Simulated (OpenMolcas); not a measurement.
# Er³⁺ among point charges: CASSCF levels and susceptibility

Aim: the splitting of the states of Er³⁺ in the field of 6 point charges, its lowest levels with spin-orbit coupling and its magnetic susceptibility.

Method: state-averaged CASSCF, spin-orbit coupling by RASSI with atomic mean-field integrals. Code: OpenMolcas 26.06.

## 1. The atom as given

```
Species                           : Er³⁺ (erbium, Z = 68, 65 electrons)
Basis                             : ANO-RCC-VDZP [7s6p4d2f1g], 68 functions
Scalar Hamiltonian                : DKH2, point nucleus
Inactive shells                   : 1s 2s 2p 3s 3p 3d 4s 4p 4d 5s 5p
Active space                      : 11 electrons in 7 orbitals (4f)
Some configurations of this space : 4f¹¹
Orbitals                          : optimised for the highest spin of each parity, averaged over all roots
```

Outer shells as boxes (Hund's rule):

4f11
```
4f [↑↓][↑↓][↑↓][↑↓][↑ ][↑ ][↑ ]
```

The ion sits among 6 point charges of -0.5 e arranged as a trigonal prism (D3h), 2.56 Å from the ion, with a polar angle of 56.5° against the regular 49.1°.

Each step is its own input file, run in one work folder so that later steps find the files of earlier ones. Labels, J, g values, rates, χT and fits are worked out afterwards by a script from the matrices that RASSI stores.

## 2. Basis and integrals

Input file a.inp:

```
&GATEWAY
Coord
1

Er 0.0 0.0 0.0
Basis=ANO-RCC-VDZP
Group=NoSym
NoMove
AngMom=0.0 0.0 0.0
AMFI
XField
6 Angstrom 0
2.133884 0.000000 1.414262 -0.500000
-1.066942 1.847998 1.414262 -0.500000
-1.066942 -1.847998 1.414262 -0.500000
2.133884 0.000000 -1.414262 -0.500000
-1.066942 1.847998 -1.414262 -0.500000
-1.066942 -1.847998 -1.414262 -0.500000
&SEWARD
```

Run with:

```bash
$ OMP_NUM_THREADS=1 MOLCAS_MEM=2252 MOLCAS_PROJECT=a pymolcas a.inp > a.log
```

Standard output:

```text
Basis set label: ER.ANO-RCC...7S6P4D2F1G.

      Electronic valence basis set:
      ------------------
      Associated Effective Charge  68.000000 au
      Associated Actual Charge     68.000000 au
      Nuclear Model: Point charge

      Shell  nPrim  nBasis  Cartesian Spherical Contaminant
         s      25       7        X
         p      22       6        X
         d      15       4                 X
         f      11       2                 X
         g       4       1                 X
                  Relativistic Douglas-Kroll-Hess integrals:
                    - DKH order of Hamiltonian: 2
                    - DKH order of Properties : 0
                  Atomic mean-field integrals
```

## 3. Reference wave functions, quartets, 35 roots

Input file a.inp:

```
&RASSCF
FileOrb=start.orb
Symmetry=1
Spin=4
nActEl=11 0 0
Inactive=27
Ras2=7
CIRoot=35 35 1
SDav=35
CIMx=300
Iter=120 100
PrWF=0.3
OrbListing=Nothing
MaxOrb=0
>>> COPY $Project.JobIph JOB001
```

start.orb holds the contracted functions of the basis, ordered by shell, or the orbitals of the step before.

Standard output:

```text
Wave function specifications:
      -----------------------------

      Number of closed shell electrons          54
      Number of electrons in active shells      11
      Max number of holes in RAS1 space          0
      Max nr of electrons in RAS3 space          0
      Number of inactive orbitals               27
      Number of active orbitals                  7
      Number of secondary orbitals              34
      Spin quantum number                      1.5
      State symmetry                             1
Orbital specifications:
      -----------------------

      Symmetry species                           1
                                                 a
      Frozen orbitals                            0
      Inactive orbitals                         27
      Active orbitals                            7
      RAS1 orbitals                              0
      RAS2 orbitals                              7
      RAS3 orbitals                              0
      Secondary orbitals                        34
      Deleted orbitals                           0
      Number of basis functions                 68
      Number of CSFs                            35
      Number of root(s) required                35
      Iter CI   SX   CI       RASSCF       Energy    max ROT     max BLB   max BLB  Level Ln srch  Step   QN
          iter iter root      energy       change     param      element    value   shift minimum  type update
 Nr of preliminary CI iterations:   1
      Total energies have been shifted. Add               -13000.00 au
        1   1    7    0   -74.57227474    0.00E+00  -6.55E-02   33  58 1  3.66E-01*  0.00   0.00    SX    NO
        2   1    8    0   -74.60510589   -3.28E-02*  7.25E-02   31  56 1 -3.64E-01*  0.00   0.00    SX    NO
        3   1    7    0   -74.58531079    1.98E-02*  7.32E-02   29  54 1  4.07E-01*  0.00   0.00    SX    NO
        4   1    8    0   -74.59158176   -6.27E-03*  7.47E-02   31  56 1 -3.80E-01*  0.03   0.00    SX    NO
        5   1    7    0   -74.57557232    1.60E-02*  4.05E-02   31  56 1  4.23E-01*  0.00   0.49    SX   YES
        6   1    6    0   -74.72378667   -1.48E-01*  2.69E-03   31  56 1 -2.53E-02*  0.00   0.94    QN   YES
        7   1    6    0   -74.72442128   -6.35E-04*  5.49E-04   34  59 1  5.48E-03*  0.00   0.85    QN   YES
        8   1    5    0   -74.72444460   -2.33E-05* -3.00E-05   27  42 1  1.56E-04*  0.00   1.02    QN   YES
        9   1    4    0   -74.72444465   -5.80E-08* -4.59E-06   27  42 1  2.20E-05   0.00   1.11    QN   YES
       10   1    3    0   -74.72444466   -8.75E-10   1.45E-06   29  49 1 -1.83E-06   0.00   1.04    QN   YES
      Convergence after 10 iterations
       11   1    3    0   -74.72444466   -7.28E-12   1.45E-06   33  46 1 -6.46E-07   0.00   1.04    QN   YES
      Natural orbitals and occupation numbers for root  1
      sym 1:   1.529779   1.471880   1.501296   1.996993   1.501296   1.499377   1.499378
      Natural orbitals and occupation numbers for root  2
      sym 1:   1.500190   1.499810   1.500000   2.000000   1.500000   1.500000   1.500000
      Natural orbitals and occupation numbers for root  3
      sym 1:   1.964838   1.670581   1.683509   1.035162   1.999828   1.316492   1.329590
::    RASSCF root number  1 Total energy: -13074.80729651
::    RASSCF root number  2 Total energy: -13074.80729605
::    RASSCF root number  3 Total energy: -13074.80718753
::    RASSCF root number  4 Total energy: -13074.80718753
::    RASSCF root number  5 Total energy: -13074.80717552
::    RASSCF root number  6 Total energy: -13074.80715323
::    RASSCF root number  7 Total energy: -13074.80715323
::    RASSCF root number  8 Total energy: -13074.80711930
::    RASSCF root number  9 Total energy: -13074.80711930
::    RASSCF root number 10 Total energy: -13074.80709250
::    RASSCF root number 11 Total energy: -13074.80708857
::    RASSCF root number 12 Total energy: -13074.80708857
::    RASSCF root number 13 Total energy: -13074.80706334
::    RASSCF root number 14 Total energy: -13074.72457883
::    RASSCF root number 15 Total energy: -13074.72452279
::    RASSCF root number 16 Total energy: -13074.72452279
::    RASSCF root number 17 Total energy: -13074.72444540
::    RASSCF root number 18 Total energy: -13074.72439193
::    RASSCF root number 19 Total energy: -13074.72437566
::    RASSCF root number 20 Total energy: -13074.72436282
::    RASSCF root number 21 Total energy: -13074.72436282
::    RASSCF root number 22 Total energy: -13074.67732227
::    RASSCF root number 23 Total energy: -13074.67730433
::    RASSCF root number 24 Total energy: -13074.67723290
::    RASSCF root number 25 Total energy: -13074.67723290
::    RASSCF root number 26 Total energy: -13074.67713007
::    RASSCF root number 27 Total energy: -13074.67713007
::    RASSCF root number 28 Total energy: -13074.67709211
::    RASSCF root number 29 Total energy: -13074.67709211
::    RASSCF root number 30 Total energy: -13074.67709071
```

## 4. Reference wave functions, doublets, 112 roots

Input file a.inp:

```
&RASSCF
FileOrb=start.orb
Symmetry=1
Spin=2
nActEl=11 0 0
Inactive=27
Ras2=7
CIRoot=112 112 1
SDav=112
CIMx=300
Iter=120 100
PrWF=0.3
OrbListing=Nothing
MaxOrb=0
CIOnly
>>> COPY $Project.JobIph JOB002
```

Run with:

```bash
$ OMP_NUM_THREADS=1 MOLCAS_MEM=2252 MOLCAS_PROJECT=a pymolcas a.inp > a.log
```

Standard output:

```text
Wave function specifications:
      -----------------------------

      Number of closed shell electrons          54
      Number of electrons in active shells      11
      Max number of holes in RAS1 space          0
      Max nr of electrons in RAS3 space          0
      Number of inactive orbitals               27
      Number of active orbitals                  7
      Number of secondary orbitals              34
      Spin quantum number                      0.5
      State symmetry                             1
Orbital specifications:
      -----------------------

      Symmetry species                           1
                                                 a
      Frozen orbitals                            0
      Inactive orbitals                         27
      Active orbitals                            7
      RAS1 orbitals                              0
      RAS2 orbitals                              7
      RAS3 orbitals                              0
      Secondary orbitals                        34
      Deleted orbitals                           0
      Number of basis functions                 68
      Number of CSFs                           112
      Number of root(s) required               112
      Iter CI   SX   CI       RASSCF       Energy    max ROT     max BLB   max BLB  Level Ln srch  Step   QN
          iter iter root      energy       change     param      element    value   shift minimum  type update
 Nr of preliminary CI iterations:   1
        1   1    0    0-13074.59954039    0.00E+00   0.00E+00   28  53 1 -1.17E-02*  0.00   0.00    SX    NO
      Natural orbitals and occupation numbers for root  1
      sym 1:   1.558856   1.547919   1.608491   1.570329   1.608492   1.547919   1.557993
      Natural orbitals and occupation numbers for root  2
      sym 1:   1.557916   1.556148   1.535405   1.609198   1.594825   1.588691   1.557817
      Natural orbitals and occupation numbers for root  3
      sym 1:   1.557976   1.556077   1.534592   1.608822   1.588785   1.594743   1.559005
::    RASSCF root number  1 Total energy: -13074.72589921
::    RASSCF root number  2 Total energy: -13074.72589903
::    RASSCF root number  3 Total energy: -13074.72589903
::    RASSCF root number  4 Total energy: -13074.72589871
::    RASSCF root number  5 Total energy: -13074.72589871
::    RASSCF root number  6 Total energy: -13074.72589859
::    RASSCF root number  7 Total energy: -13074.72589559
::    RASSCF root number  8 Total energy: -13074.72588746
::    RASSCF root number  9 Total energy: -13074.72588746
::    RASSCF root number 10 Total energy: -13074.72585056
::    RASSCF root number 11 Total energy: -13074.72585056
::    RASSCF root number 12 Total energy: -13074.69896568
::    RASSCF root number 13 Total energy: -13074.69896568
::    RASSCF root number 14 Total energy: -13074.69896383
::    RASSCF root number 15 Total energy: -13074.69896112
::    RASSCF root number 16 Total energy: -13074.69896112
::    RASSCF root number 17 Total energy: -13074.69892055
::    RASSCF root number 18 Total energy: -13074.69891997
::    RASSCF root number 19 Total energy: -13074.69880470
::    RASSCF root number 20 Total energy: -13074.69880470
::    RASSCF root number 21 Total energy: -13074.68481522
::    RASSCF root number 22 Total energy: -13074.68481522
::    RASSCF root number 23 Total energy: -13074.68458454
::    RASSCF root number 24 Total energy: -13074.68458454
::    RASSCF root number 25 Total energy: -13074.68445673
::    RASSCF root number 26 Total energy: -13074.68445673
::    RASSCF root number 27 Total energy: -13074.68439880
::    RASSCF root number 28 Total energy: -13074.68439809
::    RASSCF root number 29 Total energy: -13074.68439809
::    RASSCF root number 30 Total energy: -13074.68439471
```

CIOnly: the orbitals of an earlier block are kept, and only the CI is solved.

[end of part 1 of 2]

The OpenMolcas run behind this needed 22 s on one thread (processor not recorded).
